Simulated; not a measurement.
# The first electron to leave Pu⁹⁺

Aim: remove one electron from each of the outer sub-shells of Pu⁹⁺ ([Hg] 6p(1/2: 2, 3/2: 3)) in turn, let the ion relax, and find the cheapest removal. The parent's configuration is the lowest that an earlier search found at this level.

Program: a radial shooting solver on a logarithmic mesh, Libxc functionals. Level of theory: Dirac Kohn-Sham, PBE, spin-unpolarised, spherical densities, finite nucleus. These are calculated values, not measurements, unless marked.

5 further runs of the same task are left out: 1 that didn't finish, 4 set aside as unsound or not needed.

### 1 What is computed

| Item | Value |
| --- | --- |
| element | plutonium (Z = 94) |
| charge | +9 |
| electrons | 85 |
| configuration | [Hg] 6p(1/2: 2, 3/2: 3) |
| nuclear rms radius | 5.8948 fm |

In the logs a row gives level, spin channel, occupation and eigenvalue; Etot, Ekin, Encl (electron-nucleus), Eh (Hartree) and Exc are energies, all in hartree; err is the last residual, it the number of iterations.

A shell typed twice in an input gives the lower j, then the higher j.

### 2 The parent, Pu⁹⁺

The parent was computed earlier with the same settings: E = -29651.065154 hartree. Its outer levels (eV):

| level | occupation | energy (eV) |
| --- | --- | --- |
| 5s1/2 | 2 | -476.84 |
| 5p1/2 | 2 | -411.33 |
| 5p3/2 | 4 | -346.67 |
| 5d3/2 | 4 | -249.00 |
| 5d5/2 | 6 | -238.94 |
| 6s1/2 | 2 | -170.23 |
| 6p1/2 | 2 | -147.50 |
| 6p3/2 | 3 | -131.72 |

### 3 Remove 6p3/2: [Hg] 6p(1/2: 2, 3/2: 2)

Settings of this run:

```text
Z 94
configuration [Hg] 6p2 6p2
relativity Dirac
functional pbe,pbe
spin unpolarised
j_filling energy
nucleus finite rms 5.8948 fm
c 137.035999084
```

Standard output:

```text
1s1/2   1   2.0000       -4484.52344152
2s1/2   1   2.0000        -849.30159405
2p1/2   1   2.0000        -820.74245930
2p3/2   1   4.0000        -664.17611659
3s1/2   1   2.0000        -220.36932606
3p1/2   1   2.0000        -207.14653818
3p3/2   1   4.0000        -170.86725620
3d3/2   1   4.0000        -149.71696251
3d5/2   1   6.0000        -142.44392712
4s1/2   1   2.0000         -61.23675911
4p1/2   1   2.0000         -55.19533934
4p3/2   1   4.0000         -45.62061402
4d3/2   1   4.0000         -35.95123684
4d5/2   1   6.0000         -34.20044487
4f5/2   1   6.0000         -21.49068141
4f7/2   1   8.0000         -21.02476722
5s1/2   1   2.0000         -18.18229718
5p1/2   1   2.0000         -15.77318320
5p3/2   1   4.0000         -13.39173272
5d3/2   1   4.0000          -9.79625564
5d5/2   1   6.0000          -9.42464008
6s1/2   1   2.0000          -6.83926372
6p1/2   1   2.0000          -5.98866534
6p3/2   1   2.0000          -5.38459214
Etot -29645.953467438274
Ekin 36686.214851798664
Encl -76365.23521594508
Eh 10524.926515255753
Exc -491.85961854761064
err 6.080728592339611e-09
it 14
```

E − E(parent) = 139.10 eV.

### 4 Remove 6p1/2: [Hg] 6p(1/2: 1, 3/2: 3)

Input: that of step 3 with these lines changed.

```diff
@@ -1,3 +1,3 @@
 Z 94
-configuration [Hg] 6p2 6p2
+configuration [Hg] 6p1 6p3
 relativity Dirac
```

Standard output:

```text
1s1/2   1   2.0000       -4484.58747547
2s1/2   1   2.0000        -849.35646400
2p1/2   1   2.0000        -820.79801230
2p3/2   1   4.0000        -664.23053116
3s1/2   1   2.0000        -220.42200514
3p1/2   1   2.0000        -207.19935149
3p3/2   1   4.0000        -170.91970619
3d3/2   1   4.0000        -149.76941307
3d5/2   1   6.0000        -142.49630359
4s1/2   1   2.0000         -61.28793072
4p1/2   1   2.0000         -55.24649241
4p3/2   1   4.0000         -45.67140877
4d3/2   1   4.0000         -36.00194424
4d5/2   1   6.0000         -34.25104428
4f5/2   1   6.0000         -21.54130114
4f7/2   1   8.0000         -21.07534002
5s1/2   1   2.0000         -18.23019604
5p1/2   1   2.0000         -15.82068237
5p3/2   1   4.0000         -13.43790218
5d3/2   1   4.0000          -9.84033369
5d5/2   1   6.0000          -9.46805232
6s1/2   1   2.0000          -6.86819725
6p1/2   1   1.0000          -6.01568579
6p3/2   1   3.0000          -5.40891430
Etot -29645.34803971472
Ekin 36683.896602685985
Encl -76358.25768380956
Eh 10520.791123398065
Exc -491.7780819892146
err 6.42212493811182e-09
it 14
```

E − E(parent) = 155.57 eV.

### 5 Remove 6s1/2: [Xe] 4f14 5d10 6s1 6p(1/2: 2, 3/2: 3)

Input: that of step 4 with these lines changed.

```diff
@@ -1,3 +1,3 @@
 Z 94
-configuration [Hg] 6p1 6p3
+configuration [Xe] 4f14 5d10 6s1 6p2 6p3
 relativity Dirac
```

Standard output:

```text
1s1/2   1   2.0000       -4484.61643119
2s1/2   1   2.0000        -849.38858507
2p1/2   1   2.0000        -820.82906308
2p3/2   1   4.0000        -664.26241397
3s1/2   1   2.0000        -220.45636786
3p1/2   1   2.0000        -207.23351725
3p3/2   1   4.0000        -170.95411043
3d3/2   1   4.0000        -149.80378119
3d5/2   1   6.0000        -142.53075910
4s1/2   1   2.0000         -61.32276854
4p1/2   1   2.0000         -55.28129743
4p3/2   1   4.0000         -45.70608816
4d3/2   1   4.0000         -36.03665742
4d5/2   1   6.0000         -34.28572012
4f5/2   1   6.0000         -21.57611382
4f7/2   1   8.0000         -21.11013508
5s1/2   1   2.0000         -18.26299844
5p1/2   1   2.0000         -15.85311410
5p3/2   1   4.0000         -13.46909614
5d3/2   1   4.0000          -9.86987225
5d5/2   1   6.0000          -9.49704665
6s1/2   1   1.0000          -6.88644254
6p1/2   1   2.0000          -6.03258247
6p3/2   1   3.0000          -5.42392931
Etot -29644.49485262085
Ekin 36682.65124983725
Encl -76353.51035954442
Eh 10518.084855655148
Exc -491.7205985688224
err 6.834960623330306e-09
it 14
```

E − E(parent) = 178.79 eV.

### 6 Remove 5d5/2: [Xe] 4f14 5d(3/2: 4, 5/2: 5) 6s2 6p(1/2: 2, 3/2: 3)

Input: that of step 5 with these lines changed.

```diff
@@ -1,3 +1,3 @@
 Z 94
-configuration [Xe] 4f14 5d10 6s1 6p2 6p3
+configuration [Xe] 4f14 5d4 5d5 6s2 6p2 6p3
 relativity Dirac
```

Standard output:

```text
1s1/2   1   2.0000       -4484.90697700
2s1/2   1   2.0000        -849.70654852
2p1/2   1   2.0000        -821.14501053
2p3/2   1   4.0000        -664.58104193
3s1/2   1   2.0000        -220.75919001
3p1/2   1   2.0000        -207.53756480
3p3/2   1   4.0000        -171.25562072
3d3/2   1   4.0000        -150.11061431
3d5/2   1   6.0000        -142.83656537
4s1/2   1   2.0000         -61.60615367
4p1/2   1   2.0000         -55.56498801
4p3/2   1   4.0000         -45.98604692
4d3/2   1   4.0000         -36.31756171
4d5/2   1   6.0000         -34.56545185
4f5/2   1   6.0000         -21.85621769
4f7/2   1   8.0000         -21.38961629
5s1/2   1   2.0000         -18.49406625
5p1/2   1   2.0000         -16.07796729
5p3/2   1   4.0000         -13.67283469
5d3/2   1   4.0000         -10.05532043
5d5/2   1   5.0000          -9.67610908
6s1/2   1   2.0000          -6.97356525
6p1/2   1   2.0000          -6.10901082
6p3/2   1   3.0000          -5.48579138
Etot -29641.83830137476
Ekin 36683.14622222431
Encl -76330.1761527968
Eh 10496.436139978652
Exc -491.24451078091636
err 7.505766921062261e-09
it 14
```

E − E(parent) = 251.08 eV.

### 7 What came out

| case | final configuration | Δ-SCF (eV) | −ε of the level emptied (eV) |
| --- | --- | --- | --- |
| remove 6p3/2 | [Hg] 6p(1/2: 2, 3/2: 2) | 139.10 | 131.72 |
| remove 6p1/2 | [Hg] 6p(1/2: 1, 3/2: 3) | 155.57 | 147.50 |
| remove 6s1/2 | [Xe] 4f14 5d10 6s1 6p(1/2: 2, 3/2: 3) | 178.79 | 170.23 |
| remove 5d5/2 | [Xe] 4f14 5d(3/2: 4, 5/2: 5) 6s2 6p(1/2: 2, 3/2: 3) | 251.08 | 238.94 |

The 6p3/2 electron leaves first, at 139.10 eV; the next cheapest, 6p1/2, costs 155.57 eV. 6p3/2 is also the highest occupied level of the parent. NIST lists 139 eV (theoretical); its ground configuration differs from the one found lowest here for the parent and the ion. Spin polarisation and multiplet splitting are left out, so open shells lie too high by an amount that depends on their filling.

Time and hardware: 5 timed runs behind this took 0.12 to 0.14 s of wall time each (median 0.13 s), on one thread (processor not recorded).
